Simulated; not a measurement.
# GeH2+ (doublet): correlated methods under varied settings at distance Ge1–H2 = 1.861 Å

Aim: run GeH2+ (doublet) at one geometry under a spread of methods and options, and see what each costs and gives.

The runs use an electronic-structure code, Gaussian basis; the settings change from run to run.

20 further runs of the same task are left out: 2 for a known fault of the program, 15 that didn't finish, 3 set aside as unsound or not needed.

**1. What is computed**

The geometry derives from a PBE0/def2-TZVP stationary point (not a proven minimum). One bond is set to the value named and the two fragments are kept rigid. No spin-orbit coupling is included. The filled d shell of Ge may be among the frozen orbitals whatever the setting's name suggests; the logs give the count.

3 atoms, charge 1, spin multiplicity 2.

Atoms are counted from 1 here; the program's logs count them from 0.

Bond lengths: Ge1–H2 1.861 Å, Ge1–H3 1.552 Å. Angles: H2–Ge1–H3 120.9°.

**2. BCCD on UHF/6-31G**

File in.yaml:

```yaml
crystal:
  periodic: [false, false, false]
  atoms:
    - {symbol: Ge, position_ang: [0.000000, -0.022720, 0.003634]}
    - {symbol: H, position_ang: [0.000000, 0.894957, -1.615376]}
    - {symbol: H, position_ang: [0.000000, 0.742400, 1.353496]}
basis:
  gaussian: {orbitals: 6-31G}
total_charge: 1
magnetization: {spin_polarized: true, initial_magnetization: 1}
hamiltonian: {pseudopotentials: {relativity: scalar}}
correlation: {method: bccd, electrons: outside_noble_gas, diis_vectors: 4}
```

Run with:

```
$ dft run in.yaml --threads 1 --pin off --events-out ev --progress --plain --max-ram 2393MiB
```

The program printed:

```text
Functional definition: HF
  name "HF"
  cite "Fock, Z. Phys. 61, 126 (1930) doi:10.1007/BF01340294"
  parent pbe
  exchange = exact_x
  correlation = 0
317 factors; integrals over basis functions are off by at most 4.3e-4 eV
mean field evaluation 1: about -56958.1378 eV, gradient 6.5e0 eV
mean field evaluation 2: about -56958.1481 eV, gradient 6.6e0 eV
mean field evaluation 4: about -56958.5094 eV, gradient 1.2e0 eV
mean field evaluation 8: about -56958.5398 eV, gradient 3.1e-2 eV
mean field evaluation 16: about -56958.4973 eV, gradient 1.2e0 eV
mean field evaluation 32: about -56956.3384 eV, gradient 1.4e-1 eV
mean field -56958.53985717 eV, -2093.1877318660 hartree, gradient 2.4e-6 eV, S^2 0.792934; 1 other end points of the search recorded, 0 dependent functions left out
determinant -56958.53985717 eV, -2093.1877318660 hartree, with singles and doubles -56960.08043619 eV, -2093.2443471007 hartree
determinant -56956.33473857 eV, -2093.1066952521 hartree, with singles and doubles -56958.23187377 eV, -2093.1764136849 hartree
14 core orbitals not correlated: weight in the atoms' cores, before any rotation towards them, 0.999 or more for the frozen orbitals, at most 0.000 for the correlated occupied ones
reference -56958.53985717 eV, -2093.1877318660 hartree; 3, 2 occupied and 16, 17 virtual orbitals, 317 factors
second order -0.99156696 eV of doubles, -0.00000000 eV of singles
cycle   1  -1.54664066 eV  change   -7.4e-2 eV  update   1.4e-2
cycle   2  -1.54721359 eV  change   -5.7e-4 eV  update   5.7e-3
cycle   3  -1.54803173 eV  change   -8.2e-4 eV  update   2.9e-3
cycle   4  -1.54835197 eV  change   -3.2e-4 eV  update   1.5e-3
cycle   5  -1.54839434 eV  change   -4.2e-5 eV  update   6.5e-4
cycle   6  -1.54833474 eV  change    6.0e-5 eV  update   2.3e-4
cycle   7  -1.54824139 eV  change    9.3e-5 eV  update   1.2e-4
cycle   8  -1.54820502 eV  change    3.6e-5 eV  update   4.9e-5
cycle   9  -1.54819943 eV  change    5.6e-6 eV  update   1.9e-5
cycle  10  -1.54820074 eV  change   -1.3e-6 eV  update   7.7e-6
cycle  11  -1.54820162 eV  change   -8.8e-7 eV  update   3.5e-6
Total energy: -56960.08805878 eV, -2093.2446272259 hartree
Relativity: scalar
```

Wall time 3.9 s (1 thread of AMD EPYC, shared host).

From the report: ⟨S²⟩ of the determinant 0.793 (pure doublet: 0.75); correlation -1.5482 eV; largest double amplitude 0.08.

**3. CCSDT on ROHF/STO-3G**

File in.yaml:

```yaml
crystal:
  periodic: [false, false, false]
  atoms:
    - {symbol: Ge, position_ang: [0.000000, -0.022720, 0.003634]}
    - {symbol: H, position_ang: [0.000000, 0.894957, -1.615376]}
    - {symbol: H, position_ang: [0.000000, 0.742400, 1.353496]}
basis:
  gaussian: {orbitals: STO-3G}
total_charge: 1
magnetization: {spin_polarized: false, initial_magnetization: 1}
correlation: {method: ccsdt, electrons: outside_noble_gas}
```

The command is unchanged.

The program printed:

```text
Functional definition: HF
  name "HF"
  cite "Fock, Z. Phys. 61, 126 (1930) doi:10.1007/BF01340294"
  parent pbe
  exchange = exact_x
  correlation = 0
226 factors; integrals over basis functions are off by at most 3.7e-8 eV
mean field evaluation 1: about -55853.2179 eV, gradient 6.0e0 eV
mean field evaluation 2: about -55853.2172 eV, gradient 6.0e0 eV
mean field evaluation 4: about -55853.6723 eV, gradient 5.8e-1 eV
mean field evaluation 8: about -55853.6801 eV, gradient 2.7e-6 eV
mean field evaluation 16: about -55853.6801 eV, gradient 4.8e-3 eV
mean field evaluation 32: about -55851.2543 eV, gradient 2.4e-4 eV
mean field -55853.68006561 eV, -2052.5848834270 hartree, gradient 5.3e-6 eV, S^2 0.750000; 2 other end points of the search recorded, 0 dependent functions left out
determinant -55853.68006561 eV, -2052.5848834270 hartree, with singles and doubles -55855.06905529 eV, -2052.6359278564 hartree
determinant -55851.25431234 eV, -2052.4957386387 hartree, with singles and doubles -55853.06746220 eV, -2052.5623706670 hartree
14 core orbitals not correlated: weight in the atoms' cores, before any rotation towards them, 0.976 or more for the frozen orbitals, at most 0.020 for the correlated occupied ones
reference -55853.68006561 eV, -2052.5848834270 hartree; 3, 2 occupied and 3, 4 virtual orbitals, 226 factors
second order -0.82502282 eV of doubles, -0.00910038 eV of singles
cycle   1  -1.15758477 eV  change   -3.2e-1 eV  update   6.0e-2
cycle   2  -1.40407977 eV  change   -2.5e-1 eV  update   2.9e-2
cycle   3  -1.41720728 eV  change   -1.3e-2 eV  update   7.5e-3
cycle   4  -1.42503022 eV  change   -7.8e-3 eV  update   3.1e-3
cycle   5  -1.42253207 eV  change    2.5e-3 eV  update   1.3e-3
cycle   6  -1.42235137 eV  change    1.8e-4 eV  update   6.5e-4
cycle   7  -1.42290662 eV  change   -5.6e-4 eV  update   2.4e-4
cycle   8  -1.42263386 eV  change    2.7e-4 eV  update   8.8e-5
cycle   9  -1.42275361 eV  change   -1.2e-4 eV  update   3.0e-5
cycle  10  -1.42272794 eV  change    2.6e-5 eV  update   9.9e-6
cycle  11  -1.42272975 eV  change   -1.8e-6 eV  update   3.7e-6
cycle  12  -1.42272996 eV  change   -2.0e-7 eV  update   1.2e-6
cycle  13  -1.42273007 eV  change   -1.1e-7 eV  update   4.2e-7
Total energy: -55855.10279568 eV, -2052.6371677926 hartree
```

Wall time 2.9 s (1 thread of AMD EPYC, shared host).

From the report: correlation -1.4227 eV; T1 0.019; largest double amplitude 0.09.

**4. MP2 on ROHF/aug-cc-pVDZ**

in.yaml: that of step 3 with these lines changed.

```diff
@@ -7,5 +7,6 @@
 basis:
-  gaussian: {orbitals: STO-3G}
+  gaussian: {orbitals: aug-cc-pVDZ}
 total_charge: 1
 magnetization: {spin_polarized: false, initial_magnetization: 1}
-correlation: {method: ccsdt, electrons: outside_noble_gas}
+correlation: {method: mp2, electrons: outside_noble_gas}
+scf: {lower_state_search: light}
```

Same command.

The program printed:

```text
Functional definition: HF
  name "HF"
  cite "Fock, Z. Phys. 61, 126 (1930) doi:10.1007/BF01340294"
  parent pbe
  exchange = exact_x
  correlation = 0
576 factors; integrals over basis functions are off by at most 8.2e-4 eV
mean field evaluation 1: about -56493.8961 eV, gradient 6.5e0 eV
mean field evaluation 2: about -56493.8957 eV, gradient 6.5e0 eV
mean field evaluation 4: about -56494.3117 eV, gradient 6.8e-1 eV
mean field evaluation 8: about -56494.3243 eV, gradient 8.0e-3 eV
mean field -56494.32431158 eV, -2076.1281252223 hartree, gradient 1.2e-6 eV, S^2 0.750000; 0 other end points of the search recorded, 0 dependent functions left out
mean field evaluation 16: about -56494.3491 eV, gradient 2.2e0 eV
14 core orbitals not correlated: weight in the atoms' cores, before any rotation towards them, 1.000 or more for the frozen orbitals, at most 0.000 for the correlated occupied ones
reference -56494.32431158 eV, -2076.1281252223 hartree; 3, 2 occupied and 37, 38 virtual orbitals, 576 factors
second order -1.76464788 eV of doubles, -0.04315179 eV of singles
Total energy: -56496.13211125 eV, -2076.1945606347 hartree
```

Run time: 4.1 s. Hardware: 1 thread of AMD EPYC, shared host.

**5. HF/def2-TZVP**

in.yaml: that of step 4 with these lines changed.

```diff
@@ -7,6 +7,6 @@
 basis:
-  gaussian: {orbitals: aug-cc-pVDZ}
+  gaussian: {orbitals: def2-TZVP}
 total_charge: 1
 magnetization: {spin_polarized: false, initial_magnetization: 1}
-correlation: {method: mp2, electrons: outside_noble_gas}
-scf: {lower_state_search: light}
+hamiltonian: {xc: hf}
+output: {orbitals: {seedname: orbitals}}
```

Same command.

The program printed:

```text
Functional definition: HF
  name "HF"
  cite "Fock, Z. Phys. 61, 126 (1930) doi:10.1007/BF01340294"
  parent pbe
  exchange = exact_x
  correlation = 0
424 factors; integrals over basis functions are off by at most 1.6e-3 eV
mean field evaluation 1: about -56494.7265 eV, gradient 7.6e0 eV
mean field evaluation 2: about -56494.7264 eV, gradient 7.6e0 eV
mean field evaluation 4: about -56495.1318 eV, gradient 1.0e0 eV
mean field evaluation 8: about -56495.1483 eV, gradient 2.6e-3 eV
mean field -56495.14826086 eV, -2076.1584047998 hartree, gradient 8.8e-6 eV, S^2 0.750000; 0 other end points of the search recorded, 0 dependent functions left out
reference -56495.14826086 eV, -2076.1584047998 hartree; 17, 16 occupied and 43, 44 virtual orbitals, 424 factors
Total energy: -56495.14826086 eV, -2076.1584047998 hartree
```

Wall time 2.1 s (1 thread of AMD EPYC, shared host).

**6. CCSD on UHF/STO-3G**

File in.yaml:

```yaml
crystal:
  periodic: [false, false, false]
  atoms:
    - {symbol: Ge, position_ang: [0.000000, -0.022720, 0.003634]}
    - {symbol: H, position_ang: [0.000000, 0.894957, -1.615376]}
    - {symbol: H, position_ang: [0.000000, 0.742400, 1.353496]}
basis:
  gaussian: {orbitals: STO-3G}
total_charge: 1
magnetization: {spin_polarized: true, initial_magnetization: 1}
correlation: {method: ccsd, electrons: all}
scf: {lower_state_search: off}
output: {forces: true}
```

Same command.

The program printed:

```text
Functional definition: HF
  name "HF"
  cite "Fock, Z. Phys. 61, 126 (1930) doi:10.1007/BF01340294"
  parent pbe
  exchange = exact_x
  correlation = 0
these checks for a lower state are left out or cut short: starts, cluster_reference, orbital_swaps, neighbouring_geometries, increment
197 factors; integrals over basis functions are off by at most 9.4e-6 eV
mean field evaluation 1: about -55853.1865 eV, gradient 5.5e0 eV
mean field evaluation 2: about -55853.1862 eV, gradient 5.5e0 eV
mean field evaluation 4: about -55853.7204 eV, gradient 6.4e-1 eV
mean field evaluation 8: about -55853.7324 eV, gradient 4.2e-6 eV
mean field -55853.73240572 eV, -2052.5868068905 hartree, gradient 1.2e-6 eV, S^2 0.777661; 0 other end points of the search recorded, 0 dependent functions left out
reference -55853.73240572 eV, -2052.5868068905 hartree; 17, 16 occupied and 3, 4 virtual orbitals, 197 factors
second order -0.82680797 eV of doubles, -0.00000000 eV of singles
cycle   1  -1.13536917 eV  change   -3.1e-1 eV  update   6.0e-2
cycle   2  -1.37858084 eV  change   -2.4e-1 eV  update   3.1e-2
cycle   3  -1.39295237 eV  change   -1.4e-2 eV  update   1.1e-2
cycle   4  -1.39887844 eV  change   -5.9e-3 eV  update   5.1e-3
cycle   5  -1.40212710 eV  change   -3.2e-3 eV  update   2.0e-3
cycle   6  -1.40176940 eV  change    3.6e-4 eV  update   7.4e-4
cycle   7  -1.40159400 eV  change    1.8e-4 eV  update   3.6e-4
cycle   8  -1.40186075 eV  change   -2.7e-4 eV  update   1.6e-4
cycle   9  -1.40181862 eV  change    4.2e-5 eV  update   7.8e-5
cycle  10  -1.40177755 eV  change    4.1e-5 eV  update   3.1e-5
cycle  11  -1.40176398 eV  change    1.4e-5 eV  update   1.4e-5
cycle  12  -1.40177712 eV  change   -1.3e-5 eV  update   6.1e-6
cycle  13  -1.40178186 eV  change   -4.7e-6 eV  update   1.9e-6
cycle  14  -1.40178115 eV  change    7.1e-7 eV  update   8.1e-7
the calculation of the forces begins
Total energy: -55855.13418687 eV, -2052.6383213977 hartree
Atom 0 at     0.000000    -0.022720     0.003634 Å, force     0.000000     2.004489    -2.121883 eV/Å
Atom 1 at     0.000000     0.894957    -1.615376 Å, force    -0.000000    -1.613800     3.027631 eV/Å
Atom 2 at     0.000000     0.742400     1.353496 Å, force    -0.000000    -0.390689    -0.905748 eV/Å
Dipole moment:     0.000000     0.031831    -0.035525 e Å
Checks for a lower state left out: starts, cluster_reference, orbital_swaps, neighbouring_geometries, increment
```

It took 3.7 s on 1 thread of AMD EPYC, shared host.

From the report: ⟨S²⟩ of the determinant 0.778 (pure doublet: 0.75); correlation -1.4018 eV; T1 0.009; largest double amplitude 0.10.

[end of part 1 of 2]
